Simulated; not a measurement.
# Mg: response to strain

Aim: deform Mg (equal xy, yz and zx engineering shear strains of -2 %) and compute stress, forces and field gradients with LAPW, PAW and all-electron datasets made for the crystal.

Program: an electronic-structure code. Level of theory: DFT LDA, scalar-relativistic. These are calculated values, not measurements.

**1. The system as given**

Symmetry: Im-3m, No. 229, cubic system. Conventional cell: a = 2.953 Å, b = 2.953 Å, c = 2.953 Å, α = 90.00°, β = 90.00°, γ = 90.00°. Mg (site symmetry m-3m) is surrounded by 8 Mg at 2.56 Å.

As a file:

```
Mg
1.0
    -1.47650    1.47650    1.47650
     1.47650   -1.47650    1.47650
     1.47650    1.47650   -1.47650
Mg
1
Cartesian
  0.0000 0.0000 0.0000
```

**2. After the deformation**

Space group Im-3m before, R-3m after.

**3. Full-potential LAPW**

File input.yaml:

```yaml
crystal:
  lattice:
    - [-1.50603, 1.4765, 1.4765]
    - [1.4765, -1.50603, 1.4765]
    - [1.4765, 1.4765, -1.50603]
  atoms:
    - { symbol: Mg, position: [0.0, 0.0, 0.0] }
kpoints:
  mp_grid: { grid: [19, 19, 19] }
  band_path:
    path:
      - [0.0, 0.0, 0.0]
      - [0.0, 0.0, 0.5]
      - [-0.5, 0.5, 0.5]
      - [-0.7548769728, 0.2451230272, 0.2451230272]
      - [0.2451230272, 0.2451230272, 0.2451230272]
      - [0.0, 0.0, 0.0]
      - [-0.5, 0.0, 0.5]
    npoints: 5
scf:
  occupations: { method: fermi_dirac, width: 0.03 }
hamiltonian:
  xc: lda
  pseudopotentials: { kind: all_electron, lapw: { basis_error: 0.0005 } }
output:
  forces: true
  stress: true
  eigenvalues: true
```

Started as:

```sh
dft run input.yaml --threads 1 --pin off --max-ram 3072MiB --backend cpu --events-out ev --progress --plain --runs-dir out
```

The program printed, shortened:

```text
LAPW: plane waves up to 7.783 Å⁻¹, error target 5.0e-4 eV per atom; small_component_spin mean_spin; Mg in spheres of 1.253 Å, 10 of its electrons in bands, Dirac shells []
[...]
Pseudopotentials: kind: all_electron
Pseudopotential: Mg, LAPW, valence charge 10, Koelling and Harmon's equation, gaussian nucleus
Functional definition: SPW92
[...]
Crystal: 1 atoms, lattice volume = 12.872 Å³
Basis set: ecut = 230.78635011237733 eV, 87 PW (Γ), exchange–correlation at level 2
Bands: 9, of which v1, the nominal top of the filled ones, is band 5 counted from 1 (4 counted from 0)
Symmetry: 12 space group operations
Space group: R-3m (ITA 166), of the structure as read, at distance tolerance 2.3e-5 Å
k-points: 670 of 6859
[...]
SCF iter   1: F=—  HF=-5428.237974 eV  |F-HF|=—  |Δ(HF+E_count)|=         —  Δρ=1.52e-2  dr2=1.93e-2  ethr=1.92e-4  ⟨swp⟩=3.3  Hψ=47923  notcnv=0
[...]
SCF iter   5: F=-5428.219328 eV  HF=-5428.219328 eV  |F-HF|=5.66e-10  |Δ(HF+E_count)|=   1.96e-7  Δρ=2.78e-6  dr2=5.30e-10  ethr=1.12e-9  ⟨swp⟩=2.0  Hψ=14943  notcnv=0
[...]
NSCF: frozen V_eff on 31 k-points
SCF converged after 5 iterations
Free energy (F): -5428.219328 eV
[...]
E sigma→0 (E₀):  -5428.218808 eV
Entropy (-TS):   -0.001040 eV (-1.040 meV/atom)
Fermi energy:    11.260221 eV
[...]
--- Forces (eV/Å), atoms counted from 1 ---
  atom   1  Mg     0.00000000     0.00000000     0.00000000
[...]
--- Stress (GPa, compression-positive) ---
       55.716717       2.522077       2.522077
        2.522077      55.716717       2.522077
        2.522077       2.522077      55.716717
  P = ⅓ Tr σ = 55.7167 GPa (557.167 kbar)
--- Band table (eV; the first three rows and the last of 670) ---
  k-point 0: bands = ["-63.7407", "-31.0148", "-31.0148", "-31.0087", "1.4167", "28.1934", "28.4878", "28.4878", "31.5017"]
[...]
```

Wall time 22 s (1 thread of Arm Neoverse V1, shared host); peak memory 0.44 GiB.

Read from it: pressure 55.72 GPa; no gap.

**4. PAW on the default files**

File input.yaml:

```yaml
crystal:
  lattice:
    - [-1.50603, 1.4765, 1.4765]
    - [1.4765, -1.50603, 1.4765]
    - [1.4765, 1.4765, -1.50603]
  atoms:
    - { symbol: Mg, position: [0.0, 0.0, 0.0] }
kpoints:
  mp_grid: { grid: [19, 19, 19] }
scf:
  occupations: { method: fermi_dirac, width: 0.03 }
hamiltonian:
  xc: lda
  pseudopotentials: { kind: paw }
output:
  forces: true
  stress: true
  eigenvalues: true
  efg: { contact_densities: true }
```

Started as:

```sh
dft run input.yaml --threads 1 --pin off --max-ram 3072MiB --backend cpu --events-out ev --progress --plain --runs-dir out
```

The program printed, shortened:

```text
[...]
Pseudopotentials: kind: paw
Pseudopotential: Mg, paw, valence charge 10, recommended cutoff 420 eV (normal)
[... 1 set-up line as earlier in the session ...]
[...]
Crystal: 1 atoms, lattice volume = 12.872 Å³
Basis set: ecut = 420 eV, 243 PW (Γ)
Bands: 9, of which v1, the nominal top of the filled ones, is band 5 counted from 1 (4 counted from 0)
[... 2 set-up lines as earlier in the session ...]
k-points: 670 of 6859
[...]
SCF iter   1: F=—  HF=-1900.587429 eV  |F-HF|=—  |Δ(HF+E_count)|=         —  Δρ=9.01e-3  dr2=3.04e-3  ethr=1.77e-3  ⟨swp⟩=5.9  Hψ=43170  notcnv=0
[...]
SCF iter   6: F=-1900.582425 eV  HF=-1900.582425 eV  |F-HF|=0.00e0  |Δ(HF+E_count)|=  2.10e-10  Δρ=1.91e-7  dr2=2.49e-12  ethr=1.80e-12  ⟨swp⟩=1.1  Hψ=18370  notcnv=0
[...]
SCF converged after 6 iterations
Free energy (F): -1900.582425 eV
[...]
E sigma→0 (E₀):  -1900.581905 eV
Entropy (-TS):   -0.001041 eV (-1.041 meV/atom)
Fermi energy:    11.717857 eV
[...]
--- Forces (eV/Å), atoms counted from 1 ---
  atom   1  Mg    -0.00000000     0.00000000     0.00000000
[...]
--- Stress (GPa, compression-positive) ---
       55.622711       2.522172       2.522172
        2.522172      55.622711       2.522172
        2.522172       2.522172      55.622711
  P = ⅓ Tr σ = 55.6227 GPa (556.227 kbar)
--- PAW observables at the nuclei: V_zz in 10²¹ V/m², potentials from the cell's mean, atoms counted from 1 ---
  atom   1  Mg V_zz =    +0.048030   η = 0.0000   by run symmetry: allowed
            electrostatic potential = -1104.910478 V   contact ρ = 7719.969592 e/Å³
--- Band table (eV; the first three rows and the last of 670) ---
  k-point 0: bands = ["-63.2745", "-30.5530", "-30.5530", "-30.5474", "1.8751", "28.6184", "28.9147", "28.9147", "31.9370"]
[...]
```

It took 6 s on 1 thread of Arm Neoverse V1, shared host; peak memory 0.35 GiB.

Result: pressure 55.62 GPa; no gap; Vzz Mg 0.05 (η = 0.00) (10²¹ V/m²).

**5. Datasets made for this crystal**

input.yaml: that of step 4 with these lines changed.

```diff
@@ -13,3 +13,3 @@
   xc: lda
-  pseudopotentials: { kind: paw }
+  pseudopotentials: { kind: all_electron, datasets: crystal }
 output:
```

Started as:

```sh
dft run input.yaml --threads 1 --pin off --max-ram 3072MiB --backend cpu --events-out ev --progress --plain --runs-dir out
```

The program printed, shortened:

```text
[...]
[... 1 set-up line as earlier in the session ...]
Pseudopotential: Mg, paw, valence charge 10, recommended cutoff 160 eV (normal), Koelling and Harmon's equation, gaussian nucleus
[... 1 set-up line as earlier in the session ...]
[...]
Crystal: 1 atoms, lattice volume = 12.872 Å³
Basis set: ecut = 160 eV, 55 PW (Γ)
Bands: 5, of which v1, the nominal top of the filled ones, is band 1 counted from 1 (0 counted from 0)
[... 2 set-up lines as earlier in the session ...]
k-points: 670 of 6859
[...]
SCF iter   1: F=—  HF=-5428.286877 eV  |F-HF|=—  |Δ(HF+E_count)|=         —  Δρ=2.08e-2  dr2=5.46e-2  ethr=2.69e-3  ⟨swp⟩=3.2  Hψ=21287  notcnv=0
[...]
SCF iter   6: F=-5428.219377 eV  HF=-5428.219377 eV  |F-HF|=7.75e-10  |Δ(HF+E_count)|=   3.77e-8  Δρ=1.22e-6  dr2=7.68e-11  ethr=1.04e-9  ⟨swp⟩=2.1  Hψ=4158  notcnv=0
[...]
SCF converged after 6 iterations
[...]
Fermi energy:    11.260236 eV
[...]
  The terms above E_closure are by the made datasets' own strengths, without shells solved beside the bands.
--- Forces (eV/Å), atoms counted from 1 ---
  atom   1  Mg     0.00000000    -0.00000000    -0.00000000
[...]
--- Stress (GPa, compression-positive) ---
       55.716288       2.522038       2.522038
        2.522038      55.716288       2.522038
        2.522038       2.522038      55.716288
  P = ⅓ Tr σ = 55.7163 GPa (557.163 kbar)
  It holds what live shells' own plane waves past their cutoff add
--- PAW observables at the nuclei: V_zz in 10²¹ V/m², potentials from the cell's mean, atoms counted from 1 ---
  atom   1  Mg V_zz =    +0.035864   η = 0.0000   by run symmetry: allowed
            electrostatic potential = -1102.855376 V   contact ρ = 7724.179883 e/Å³
--- Band table (eV; the first three rows and the last of 670) ---
  k-point 0: bands = ["1.4167", "28.1936", "28.4880"]
[...]
```

Wall time 8.4 s (1 thread of Arm Neoverse V1, shared host); peak memory 0.32 GiB.

Result: pressure 55.72 GPa; no gap; Vzz Mg 0.04 (η = 0.00) (10²¹ V/m²).

**6. Stress and forces compared**

Stress (GPa, compression positive):

```
          method     xx     yy     zz    yz    xz    xy
            LAPW  55.72  55.72  55.72  2.52  2.52  2.52
             PAW  55.62  55.62  55.62  2.52  2.52  2.52
crystal datasets  55.72  55.72  55.72  2.52  2.52  2.52
```

```
          method  pressure (GPa)  Vzz Mg (10²¹ V/m²)  SCF cycles, all passes
            LAPW           55.72                   –                       5
             PAW           55.62                0.05                       6
crystal datasets           55.72                0.04                       6
```

**7. Outcome**

| quantity | value |
| --- | --- |
| pressure | LAPW 55.72, PAW 55.62, crystal datasets 55.72 GPa |
| largest shear or deviatoric stress (LAPW) | 2.52 GPa |

In words: The largest part of the stress beyond the pressure is 2.52 GPa in size. No run of the undeformed cell stands beside it, so the pressure holds what the given cell had before the change. PAW: stress within 0.09 GPa of LAPW. Crystal datasets: stress within 0.01 GPa of LAPW.
